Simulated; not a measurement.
# GeNH₂ (quartet): correlated methods under varied settings at distance Ge1–N2 = 2.761 Å

What do other methods and options give for GeNH₂ (quartet) at this geometry, and how long do they take?

The runs use an electronic-structure code, Gaussian basis; the settings change from run to run.

31 further runs of the same task are left out: 6 for a known fault of the program, 18 that didn't finish, 7 set aside as unsound or not needed.

**1. The geometry**

The geometry derives from a PBE0/def2-TZVP stationary point (not a proven minimum). One bond is set to the value named and the two fragments are kept rigid. No spin-orbit coupling is included. The filled d shell of Ge may be among the frozen orbitals whatever the setting's name suggests; the logs give the count.

4 atoms, charge 0, spin multiplicity 4.

Atoms are counted from 1 here; the program's logs count them from 0.

Bond lengths: N2–H3 1.021 Å, N2–H4 1.021 Å. Angles: H3–N2–H4 108.9°.

**2. BCCD on UHF/cc-pVDZ**

in.yaml reads:

```yaml
crystal:
  periodic: [false, false, false]
  atoms:
    - {symbol: Ge, position_ang: [0.000000, 0.000000, 0.512455]}
    - {symbol: N, position_ang: [0.000000, 0.000000, -2.248545]}
    - {symbol: H, position_ang: [0.000000, 0.830871, -2.842461]}
    - {symbol: H, position_ang: [0.000000, -0.830871, -2.842461]}
basis:
  gaussian: {orbitals: cc-pVDZ, point_charges: [{charge: -0.50, position_ang: [4.090, 0.120, 0.800]}]}
magnetization: {spin_polarized: true, initial_magnetization: 3}
hamiltonian: {pseudopotentials: {relativity: scalar}}
correlation: {method: bccd, electrons: outside_noble_gas}
output: {forces: true}
```

The run is started by

```sh
$ dft run in.yaml --threads 1 --pin off --events-out ev --progress --plain --max-ram 2393MiB
```

Log:

```text
Functional definition: HF
  name "HF"
  cite "Fock, Z. Phys. 61, 126 (1930) doi:10.1007/BF01340294"
  parent pbe
  exchange = exact_x
  correlation = 0
553 factors; integrals over basis functions are off by at most 1.2e-3 eV
mean field evaluation 1: about -58449.6677 eV, gradient 1.1e1 eV
mean field evaluation 2: about -58449.6681 eV, gradient 1.1e1 eV
mean field evaluation 4: about -58450.3979 eV, gradient 1.2e0 eV
mean field evaluation 8: about -58450.4106 eV, gradient 8.9e-4 eV
mean field evaluation 16: about -58450.3973 eV, gradient 1.2e0 eV
mean field evaluation 32: about -58450.4046 eV, gradient 3.8e-1 eV
mean field evaluation 64: about -58449.6629 eV, gradient 1.1e-3 eV
mean field evaluation 96: about -58449.4352 eV, gradient 1.5e0 eV
mean field evaluation 128: about -58448.0654 eV, gradient 2.8e-4 eV
mean field evaluation 160: about -58447.3202 eV, gradient 4.3e-2 eV
mean field -58450.41057727 eV, -2148.0129696035 hartree, gradient 2.5e-6 eV, S^2 3.773585; 13 other end points of the search recorded, 0 dependent functions left out
determinant -58450.41057727 eV, -2148.0129696035 hartree, with singles and doubles -58456.42428036 eV, -2148.2339691158 hartree
determinant -58449.66285736 eV, -2147.9854914036 hartree, with singles and doubles -58455.72924913 eV, -2148.2084271893 hartree
determinant -58449.46274405 eV, -2147.9781373750 hartree, with singles and doubles -58455.53290625 eV, -2148.2012117213 hartree
determinant -58448.06544874 eV, -2147.9267877196 hartree, with singles and doubles -58454.14966425 eV, -2148.1503785153 hartree
determinant -58447.57817931 eV, -2147.9088808983 hartree, with singles and doubles -58453.65291272 eV, -2148.1321232334 hartree
determinant -58447.32012236 eV, -2147.8993974804 hartree, with singles and doubles -58453.39306595 eV, -2148.1225740408 hartree
15 core orbitals not correlated: weight in the atoms' cores, before any rotation towards them, 1.000 or more for the frozen orbitals, at most 0.000 for the correlated occupied ones
reference -58450.41057727 eV, -2148.0129696035 hartree; 7, 4 occupied and 29, 32 virtual orbitals, 553 factors
second order -5.08479653 eV of doubles, -0.00000000 eV of singles
cycle   1  -6.00991112 eV  change    3.8e-3 eV  update   2.8e-3
cycle   2  -6.00931633 eV  change    5.9e-4 eV  update   1.4e-3
cycle   3  -6.00897128 eV  change    3.5e-4 eV  update   8.9e-4
cycle   4  -6.00923580 eV  change   -2.6e-4 eV  update   3.7e-4
cycle   5  -6.00947886 eV  change   -2.4e-4 eV  update   1.6e-4
cycle   6  -6.00949839 eV  change   -2.0e-5 eV  update   7.1e-5
cycle   7  -6.00949369 eV  change    4.7e-6 eV  update   3.0e-5
cycle   8  -6.00949008 eV  change    3.6e-6 eV  update   1.2e-5
cycle   9  -6.00948669 eV  change    3.4e-6 eV  update   6.9e-6
cycle  10  -6.00948526 eV  change    1.4e-6 eV  update   4.7e-6
cycle  11  -6.00948605 eV  change   -7.9e-7 eV  update   3.1e-6
cycle  12  -6.00948705 eV  change   -1.0e-6 eV  update   2.3e-6
cycle  13  -6.00948746 eV  change   -4.1e-7 eV  update   1.7e-6
cycle  14  -6.00948729 eV  change    1.6e-7 eV  update   1.1e-6
cycle  15  -6.00948719 eV  change    1.1e-7 eV  update   6.2e-7
cycle  16  -6.00948701 eV  change    1.8e-7 eV  update   4.0e-7
cycle  17  -6.00948692 eV  change    9.3e-8 eV  update   2.8e-7
the calculation of the forces begins
Total energy: -58456.42006419 eV, -2148.2338141744 hartree
Relativity: scalar
Atom 0 at     0.000000     0.000000     0.512455 Å, force    -0.066835    -0.001913    -0.326885 eV/Å
Atom 1 at     0.000000     0.000000    -2.248545 Å, force    -0.096360    -0.001017     1.358627 eV/Å
Atom 2 at     0.000000     0.830871    -2.842461 Å, force     0.049416     0.205928    -0.509379 eV/Å
Atom 3 at     0.000000    -0.830871    -2.842461 Å, force     0.048629    -0.205070    -0.511568 eV/Å
Dipole moment:     0.100468     0.003107    -0.697792 e Å
```

Wall time 9 s (1 thread of Arm Neoverse V1, shared host).

From the report: ⟨S²⟩ of the determinant 3.774 (pure quartet: 3.75); correlation -6.0095 eV; largest double amplitude 0.05.

**3. HF/6-31G***

in.yaml reads:

```yaml
crystal:
  periodic: [false, false, false]
  atoms:
    - {symbol: Ge, position_ang: [0.000000, 0.000000, 0.512455]}
    - {symbol: N, position_ang: [0.000000, 0.000000, -2.248545]}
    - {symbol: H, position_ang: [0.000000, 0.830871, -2.842461]}
    - {symbol: H, position_ang: [0.000000, -0.830871, -2.842461]}
basis:
  gaussian: {orbitals: "6-31G*"}
magnetization: {spin_polarized: false, initial_magnetization: 3}
hamiltonian: {xc: hf}
accuracy: high
scf: {lower_state_search: full}
output: {orbitals: {seedname: orbitals}}
```

The command is unchanged.

Log:

```text
Functional definition: HF
  name "HF"
  cite "Fock, Z. Phys. 61, 126 (1930) doi:10.1007/BF01340294"
  parent pbe
  exchange = exact_x
  correlation = 0
943 factors; integrals over basis functions are off by at most 4.3e-9 eV
mean field evaluation 1: about -57975.9753 eV, gradient 1.3e1 eV
mean field evaluation 2: about -57975.9911 eV, gradient 1.3e1 eV
mean field evaluation 4: about -57976.6230 eV, gradient 1.4e0 eV
mean field evaluation 8: about -57976.6277 eV, gradient 1.4e-3 eV
mean field evaluation 16: about -57968.2837 eV, gradient 2.6e1 eV
mean field evaluation 32: about -57975.6877 eV, gradient 9.6e-1 eV
mean field evaluation 64: about -57971.2852 eV, gradient 2.6e1 eV
mean field evaluation 96: about -57974.9481 eV, gradient 1.4e1 eV
mean field evaluation 128: about -57963.6204 eV, gradient 1.2e1 eV
mean field evaluation 160: about -57975.7077 eV, gradient 5.8e-2 eV
mean field evaluation 192: about -57975.7054 eV, gradient 5.8e-1 eV
mean field evaluation 224: about -57976.6072 eV, gradient 4.4e-1 eV
mean field evaluation 256: about -57975.7077 eV, gradient 6.8e-7 eV
mean field evaluation 288: about -57975.7077 eV, gradient 1.8e-7 eV
mean field -57976.62771603 eV, -2130.6017705943 hartree, gradient 8.2e-8 eV, S^2 3.750000; 8 other end points of the search recorded, 0 dependent functions left out
reference -57976.62771603 eV, -2130.6017705943 hartree; 22, 19 occupied and 32, 35 virtual orbitals, 943 factors
Total energy: -57976.62771603 eV, -2130.6017705943 hartree
```

It took 4.3 s on 1 thread of Arm Neoverse V1, shared host.

**4. CCSDT on UHF/cc-pVDZ**

in.yaml reads:

```yaml
crystal:
  periodic: [false, false, false]
  atoms:
    - {symbol: Ge, position_ang: [0.000000, 0.000000, 0.512455]}
    - {symbol: N, position_ang: [0.000000, 0.000000, -2.248545]}
    - {symbol: H, position_ang: [0.000000, 0.830871, -2.842461]}
    - {symbol: H, position_ang: [0.000000, -0.830871, -2.842461]}
basis:
  gaussian: {orbitals: cc-pVDZ}
magnetization: {spin_polarized: true, initial_magnetization: 3}
hamiltonian: {pseudopotentials: {relativity: none}}
correlation: {method: ccsdt, electrons: outside_noble_gas}
scf: {lower_state_search: full}
```

The command is unchanged.

Log:

```text
Functional definition: HF
  name "HF"
  cite "Fock, Z. Phys. 61, 126 (1930) doi:10.1007/BF01340294"
  parent pbe
  exchange = exact_x
  correlation = 0
974 factors; integrals over basis functions are off by at most 1.6e-7 eV
mean field evaluation 1: about -57983.2343 eV, gradient 1.1e1 eV
mean field evaluation 2: about -57983.2664 eV, gradient 1.1e1 eV
mean field evaluation 4: about -57983.9987 eV, gradient 1.2e0 eV
mean field evaluation 8: about -57984.0125 eV, gradient 2.9e-3 eV
mean field evaluation 16: about -57983.9618 eV, gradient 1.2e0 eV
mean field evaluation 32: about -57984.0035 eV, gradient 3.5e-1 eV
mean field evaluation 64: about -57983.0457 eV, gradient 2.5e-4 eV
mean field evaluation 96: about -57954.6587 eV, gradient 3.9e1 eV
mean field evaluation 128: about -57983.0845 eV, gradient 2.3e-6 eV
mean field evaluation 160: about -57981.6323 eV, gradient 3.5e-1 eV
mean field evaluation 192: about -57980.2291 eV, gradient 1.2e1 eV
mean field evaluation 224: about -57984.0125 eV, gradient 2.4e-6 eV
mean field evaluation 256: about -57982.9514 eV, gradient 3.5e0 eV
mean field evaluation 288: about -57981.6380 eV, gradient 4.5e-4 eV
mean field evaluation 320: about -57974.6772 eV, gradient 2.3e1 eV
mean field evaluation 352: about -57980.1655 eV, gradient 2.2e-1 eV
mean field evaluation 384: about -57980.8778 eV, gradient 4.0e-2 eV
mean field evaluation 416: about -57983.5244 eV, gradient 5.8e0 eV
mean field evaluation 448: about -57980.3743 eV, gradient 5.6e0 eV
mean field evaluation 480: about -57983.0029 eV, gradient 1.4e0 eV
mean field evaluation 512: about -57980.8779 eV, gradient 5.1e-4 eV
mean field -57984.01246146 eV, -2130.8731549834 hartree, gradient 2.4e-6 eV, S^2 3.774952; 21 other end points of the search recorded, 0 dependent functions left out
determinant -57984.01246146 eV, -2130.8731549834 hartree, with singles and doubles -57990.02932891 eV, -2131.0942707838 hartree
determinant -57983.08450931 eV, -2130.8390533710 hartree, with singles and doubles -57989.16251059 eV, -2131.0624157980 hartree
determinant -57983.04571465 eV, -2130.8376276934 hartree, with singles and doubles -57989.11813577 eV, -2131.0607850536 hartree
determinant -57981.63800172 eV, -2130.7858951973 hartree, with singles and doubles -57987.72962222 eV, -2131.0097581216 hartree
determinant -57980.98055842 eV, -2130.7617346018 hartree, with singles and doubles -57987.07027987 eV, -2130.9855277373 hartree
determinant -57980.87785457 eV, -2130.7579603048 hartree, with singles and doubles -57986.95604054 eV, -2130.9813295192 hartree
15 core orbitals not correlated: weight in the atoms' cores, before any rotation towards them, 1.000 or more for the frozen orbitals, at most 0.000 for the correlated occupied ones
reference -57984.01246146 eV, -2130.8731549834 hartree; 7, 4 occupied and 29, 32 virtual orbitals, 974 factors
second order -5.08639199 eV of doubles, -0.00000000 eV of singles
cycle   1  -5.74295393 eV  change   -6.6e-1 eV  update   6.7e-2
cycle   2  -6.08414725 eV  change   -3.4e-1 eV  update   2.8e-2
cycle   3  -6.13681140 eV  change   -5.3e-2 eV  update   1.3e-2
cycle   4  -6.13947929 eV  change   -2.7e-3 eV  update   6.6e-3
cycle   5  -6.14354543 eV  change   -4.1e-3 eV  update   3.7e-3
cycle   6  -6.14546448 eV  change   -1.9e-3 eV  update   2.3e-3
cycle   7  -6.14554828 eV  change   -8.4e-5 eV  update   1.4e-3
cycle   8  -6.14687840 eV  change   -1.3e-3 eV  update   9.4e-4
cycle   9  -6.14695124 eV  change   -7.3e-5 eV  update   5.8e-4
cycle  10  -6.14646571 eV  change    4.9e-4 eV  update   3.9e-4
cycle  11  -6.14649922 eV  change   -3.4e-5 eV  update   2.4e-4
cycle  12  -6.14662180 eV  change   -1.2e-4 eV  update   1.2e-4
cycle  13  -6.14675594 eV  change   -1.3e-4 eV  update   7.2e-5
cycle  14  -6.14680725 eV  change   -5.1e-5 eV  update   3.9e-5
cycle  15  -6.14679162 eV  change    1.6e-5 eV  update   2.4e-5
cycle  16  -6.14677910 eV  change    1.3e-5 eV  update   1.5e-5
cycle  17  -6.14677578 eV  change    3.3e-6 eV  update   9.6e-6
cycle  18  -6.14677537 eV  change    4.1e-7 eV  update   6.4e-6
cycle  19  -6.14677892 eV  change   -3.6e-6 eV  update   3.8e-6
cycle  20  -6.14678012 eV  change   -1.2e-6 eV  update   2.4e-6
cycle  21  -6.14678009 eV  change    3.3e-8 eV  update   1.6e-6
cycle  22  -6.14677993 eV  change    1.6e-7 eV  update   1.1e-6
Total energy: -57990.15924139 eV, -2131.0990449792 hartree
```

Wall time 21 s (1 thread of Arm Neoverse V1, shared host).

From the report: ⟨S²⟩ of the determinant 3.775 (pure quartet: 3.75); correlation -6.1468 eV; T1 0.012; largest double amplitude 0.06.

(Part 1 of 2 ends here.)
